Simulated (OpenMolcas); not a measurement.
# Ho²⁺ among point charges: CASSCF levels and susceptibility, part 2 of 2

How does a field of 6 point charges split the states of Ho²⁺, and what χT follows?

OpenMolcas 26.06; ANO-RCC-VDZP, DKH2, active space 11 electrons in 7 orbitals (4f), orbitals: highest spin of each parity. Surroundings: 6 point charges of -1 e arranged as an octahedron (Oh), 2.56 Å from the ion. The steps go on from the part before.

## (5) State interaction with spin-orbit coupling

Input file a.inp:

```
&RASSI
NrOfJobIphs=2 35 73
1 2 3 4 5 6 7 8 9 10 11 12 13 14 15 16 17 18 19 20 21 22 23 24 25 26 27
28 29 30 31 32 33 34 35
1 2 3 4 5 6 7 8 9 10 11 12 13 14 15 16 17 18 19 20 21 22 23 24 25 26 27
28 29 30 31 32 33 34 35 36 37 38 39 40 41 42 43 44 45 46 47 48 49 50 51
52 53 54 55 56 57 58 59 60 61 62 63 64 65 66 67 68 69 70 71 72 73
IphNames
JOB001
JOB002
EJob
SpinOrbit
DIPRint=1.0
SOCoupling=1000.0
Subsets=2
Property=9
'ANGMOM' 1 'ANGMOM' 2 'ANGMOM' 3 'MLTPL  1' 1 'MLTPL  1' 2 'MLTPL  1' 3
'AMFI' 1 'AMFI' 2 'AMFI' 3
SOProperty=3
'ANGMOM' 1 'ANGMOM' 2 'ANGMOM' 3
```

Launch:

```console
> OMP_NUM_THREADS=1 MOLCAS_MEM=2252 MOLCAS_PROJECT=a pymolcas a.inp > a.log
```

The program printed:

```text
SPIN-FREE ENERGIES:
  (Shifted by EMIN (a.u.) =     -12606.7352606048)

 SF State       Relative EMIN(au)   Rel lowest level(eV)    D:o, cm**(-1)      L_eff

     1             0.0000000000        0.0000000000              0.0000         6.0
     2             0.0000820471        0.0022326145             18.0073         6.0
     3             0.0000820471        0.0022326145             18.0073         6.0
     4             0.0000820471        0.0022326145             18.0073         6.0
     5             0.0001444699        0.0039312264             31.7075         6.0
     6             0.0001444699        0.0039312264             31.7075         6.0
     7             0.0001444699        0.0039312264             31.7075         6.0
     8             0.0006475643        0.0176211211            142.1239         6.0
     9             0.0006475643        0.0176211211            142.1239         6.0
    10             0.0006483857        0.0176434749            142.3042         6.0
    11             0.0006483857        0.0176434749            142.3042         6.0
    12             0.0006483857        0.0176434749            142.3042         6.0
    13             0.0006500552        0.0176889030            142.6706         6.0
    36             0.0753074166        2.0492191992          16528.0675         5.0
    37             0.0753074166        2.0492191992          16528.0675         5.0
    38             0.0753074166        2.0492191992          16528.0675         5.0
    39             0.0753629471        2.0507302626          16540.2550         5.0
    40             0.0753629471        2.0507302626          16540.2550         5.0
    41             0.0753629471        2.0507302626          16540.2550         5.0
    42             0.0754770109        2.0538340961          16565.2891         5.0
    43             0.0754770109        2.0538340961          16565.2891         5.0
    44             0.0755019566        2.0545129039          16570.7641         5.0
    45             0.0755019566        2.0545129039          16570.7641         5.0
    46             0.0755019566        2.0545129039          16570.7641         5.0
    14             0.0764563560        2.0804834332          16780.2305         3.0
    15             0.0768989044        2.0925257907          16877.3587         3.0
    16             0.0768989044        2.0925257907          16877.3587         3.0
    17             0.0768989044        2.0925257907          16877.3587         3.0
    18             0.0770107592        2.0955695140          16901.9080         0.0
    19             0.0773494549        2.1047858925          16976.2431         3.0
    20             0.0773494549        2.1047858925          16976.2431         3.0
    21             0.0773494549        2.1047858925          16976.2431         3.0
    47             0.1002125210        2.7269216158          21994.1061         4.0
    48             0.1002920040        2.7290844586          22011.5506         4.0
    49             0.1002920040        2.7290844586          22011.5506         4.0
    50             0.1002920040        2.7290844586          22011.5506         4.0
    51             0.1003402425        2.7303970937          22022.1377         4.0
    52             0.1003402425        2.7303970937          22022.1377         4.0
    53             0.1005465196        2.7360101808          22067.4103         4.0
    54             0.1005465196        2.7360101808          22067.4103         4.0
Eigenvalues of complex Hamiltonian:
   -----------------------------------
  (Shifted by EMIN (a.u.) =     -12606.7352606048)

 SO State       Relative EMIN(au)   Rel lowest level(eV)    D:o, cm**(-1)     J-value

     1            -0.0306014713        0.0000000000              0.0000         6.0
     2            -0.0306014713        0.0000000001              0.0000         6.1
     3            -0.0306014713        0.0000000001              0.0000         6.0
     4            -0.0306014713        0.0000000000              0.0000         6.1
     5            -0.0304752853        0.0034336960             27.6946         5.9
     6            -0.0304752853        0.0034336960             27.6946         5.9
     7            -0.0304752853        0.0034336962             27.6946         6.1
     8            -0.0304752853        0.0034336962             27.6946         6.1
     9            -0.0304260195        0.0047742873             38.5072         6.0
    10            -0.0304260195        0.0047742873             38.5072         6.0
    11            -0.0300285284        0.0155905712            125.7464         4.8
    12            -0.0300285284        0.0155905713            125.7464         7.1
    13            -0.0300285284        0.0155905713            125.7464         7.1
    14            -0.0300285284        0.0155905712            125.7464         4.8
    15            -0.0300273206        0.0156234374            126.0115         6.0
    16            -0.0300273206        0.0156234374            126.0115         6.0
    17            -0.0054199260        0.6852247567           5526.7104         5.2
    18            -0.0054199260        0.6852247567           5526.7104         5.2
    19            -0.0053507503        0.6871071231           5541.8927         5.4
    20            -0.0053507503        0.6871071231           5541.8927         5.4
    21            -0.0053507503        0.6871071231           5541.8927         5.0
    22            -0.0053507503        0.6871071231           5541.8927         5.0
    23            -0.0052914292        0.6887213326           5554.9122         5.2
    24            -0.0052914292        0.6887213326           5554.9122         5.2
    25            -0.0050157102        0.6962240285           5615.4255         5.2
    26            -0.0050157102        0.6962240285           5615.4255         5.2
    27            -0.0049914227        0.6968849251           5620.7560         4.4
    28            -0.0049914227        0.6968849253           5620.7560         6.0
    29            -0.0049914227        0.6968849251           5620.7560         4.4
    30            -0.0049914227        0.6968849253           5620.7560         6.0
    31             0.0108372527        1.1276051239           9094.7487         4.4
    32             0.0108372527        1.1276051239           9094.7487         4.4
    33             0.0108791727        1.1287458252           9103.9490         4.3
    34             0.0108791727        1.1287458253           9103.9490         4.5
    35             0.0108791727        1.1287458253           9103.9490         4.5
    36             0.0108791727        1.1287458252           9103.9490         4.3
    37             0.0110809434        1.1342362871           9148.2326         4.4
    38             0.0110809434        1.1342362871           9148.2326         4.4
    39             0.0111217741        1.1353473467           9157.1939         5.2
    40             0.0111217741        1.1353473466           9157.1939         3.5
    41             0.0111217741        1.1353473467           9157.1939         5.2
Weights of the five most important spin-orbit-free states for each spin-orbit state.

 SO State  Total energy (au)           Spin-free states, spin, and weights
 -------------------------------------------------------------------------------------------------------
    1        -0.030601       1 1.5  0.3026    4 1.5  0.1877    3 1.5  0.1811    2 1.5  0.1096    6 1.5  0.0585
    2        -0.030601       1 1.5  0.3026    2 1.5  0.1979    3 1.5  0.1424    4 1.5  0.1382    7 1.5  0.0597
    3        -0.030601       1 1.5  0.3026    2 1.5  0.2029    4 1.5  0.1640    3 1.5  0.1116    7 1.5  0.0605
    4        -0.030601       1 1.5  0.3026    3 1.5  0.2028    4 1.5  0.1481    2 1.5  0.1276    6 1.5  0.0588
    5        -0.030475       5 1.5  0.1751    7 1.5  0.1512    2 1.5  0.1452    4 1.5  0.1436    6 1.5  0.1031
    6        -0.030475       5 1.5  0.1830    7 1.5  0.1446    2 1.5  0.1441    4 1.5  0.1436    6 1.5  0.1018
    7        -0.030475       6 1.5  0.1832    3 1.5  0.1629    7 1.5  0.1402    5 1.5  0.1060    4 1.5  0.1059
    8        -0.030475       6 1.5  0.1844    3 1.5  0.1641    7 1.5  0.1366    5 1.5  0.1083    4 1.5  0.1057
    9        -0.030426       7 1.5  0.2125    5 1.5  0.2125    6 1.5  0.2125   12 1.5  0.0492   10 1.5  0.0492
   10        -0.030426       7 1.5  0.2125    5 1.5  0.2125    6 1.5  0.2125   12 1.5  0.0492   10 1.5  0.0492
   11        -0.030029      10 1.5  0.3059   13 1.5  0.2307   11 1.5  0.1477    9 1.5  0.1277    8 1.5  0.1277
   12        -0.030029      12 1.5  0.2889   13 1.5  0.2307   11 1.5  0.1817    8 1.5  0.1277    9 1.5  0.1277
```

These steps took 30 s in all on 1 thread, shared host.

Spin-free states, with their symmetry labels:

```
  state  degeneracy  E (cm-1)  free-ion L (%)
    4A1           1         0         I (100)
    4T1           3        18         I (100)
    4T2           3        32         I (100)
quartet           6       142         I (100)
    2T1           3     16528         H (100)
    2T2           3     16540         H (100)
     2E           2     16565         H (100)
    2T1           3     16571         H (100)
    4A2           1     16780         F (100)
    4T2           3     16877         F (100)
    4A1           1     16902         S (100)
    4T1           3     16976         F (100)
    2A1           1     21994         G (100)
    2T1           3     22012         G (100)
     2E           2     22022         G (100)
    2T2           3     22067         G (100)
    2T1           3     24890         K (100)
     2E           2     24919         K (100)
    2T2           3     24936         K (100)
    2A2           1     24965         K (100)
    2T2           3     25059         K (100)
    2T1           3     25068         K (100)
    4A1           1     26359         G (100)
    4T1           3     26447         G (100)
```

With spin-orbit coupling:

```csv
E (cm-1),Degeneracy,Label,2S+1,J,abs mJ (%),g
0.0,4,Γ8,4,7.50,11/2 (44),
27.7,4,Γ8,4,7.50,7/2 (33),
38.5,2,Γ7,4,7.50,13/2 (40),6.79 6.79 6.79
125.7,4,Γ8,4,7.50,15/2 (33),
126.1,2,Γ6,4,7.50,1/2 (52),5.99 5.99 5.99
5527,2,Γ6,4,6.50,9/2 (69),5.55 5.55 5.55
5542,4,Γ8,4,6.50,7/2 (35),
5555,2,Γ7,4,6.50,5/2 (44),3.20 3.20 3.20
5616,2,Γ7,4,6.50,3/2 (47),3.92 3.92 3.92
5621,4,Γ8,4,6.50,1/2 (42),
9095,2,Γ6,4,5.50,7/2 (73),3.59 3.59 3.59
9104,4,Γ8,4,5.50,9/2 (41),
9148,2,Γ7,4,5.50,3/2 (46),3.57 3.57 3.57
9157,4,Γ8,4,5.50,1/2 (44),
11581,4,Γ8,4,4.50,7/2 (46),
11651,4,Γ8,4,4.50,3/2 (36),
11658,2,Γ6,4,4.50,1/2 (58),2.83 2.83 2.83
17483,4,Γ8,4,4.50,7/2 (45),
17526,4,Γ8,4,4.50,3/2 (39),
17545,2,Γ6,4,4.50,1/2 (58),4.49 4.49 4.49
20552,4,Γ8,2,5.49,1/2 (43),
20569,2,Γ7,2,5.50,3/2 (46),4.03 4.03 4.03
20603,4,Γ8,2,5.50,9/2 (39),
20614,2,Γ6,2,5.50,7/2 (73),4.03 4.03 4.03
```

The table of states holds 24 of 44 computed; the rest, higher up, is left out. Principal g values are given for doublets only; a zero marks a field direction without first-order Zeeman splitting.

Powder χT (cm³ K/mol): 8.24 at 2 K, 8.76 at 5 K, 9.54 at 10 K, 10.44 at 20 K, 11.08 at 50 K, 11.31 at 100 K, 11.38 at 150 K, 11.41 at 200 K, 11.42 at 250 K, 11.43 at 300 K.

Stevens parameters of the J = 15/2 multiplet, 126 cm⁻¹ wide (cm⁻¹): B40 = 3.903e-03, B44 = 1.952e-02, B60 = 3.269e-06, B64 = -6.866e-05.

## (6) Results

The summary covers parts 1 to 2.

| quantity | value |
| --- | --- |
| method | CASSCF |
| spin-free ground state | 4A1, 1-fold in its orbital part |
| first state of the same spin within the active space | 4T1 at 18 cm⁻¹ |
| lowest level | 4-fold Γ8 |
| next level | 27.7 cm⁻¹ |
| χT at 300 K | 11.43 cm³ K/mol |
| effective moment at 300 K | 9.56 μB |

What this shows: The spin-free ground state (4A1) comes to 100 % from free-ion I terms and keeps the highest spin of the shell. The doublets rest on orbitals optimised for another spin in at least one step, which raises them against the optimised states. Not all states of the active space went into the spin-orbit step. High states of lower spin are left out of the spin-orbit mixing, and CASSCF puts spin-flip levels too high. This is an electrostatic model: the charges have no orbitals.
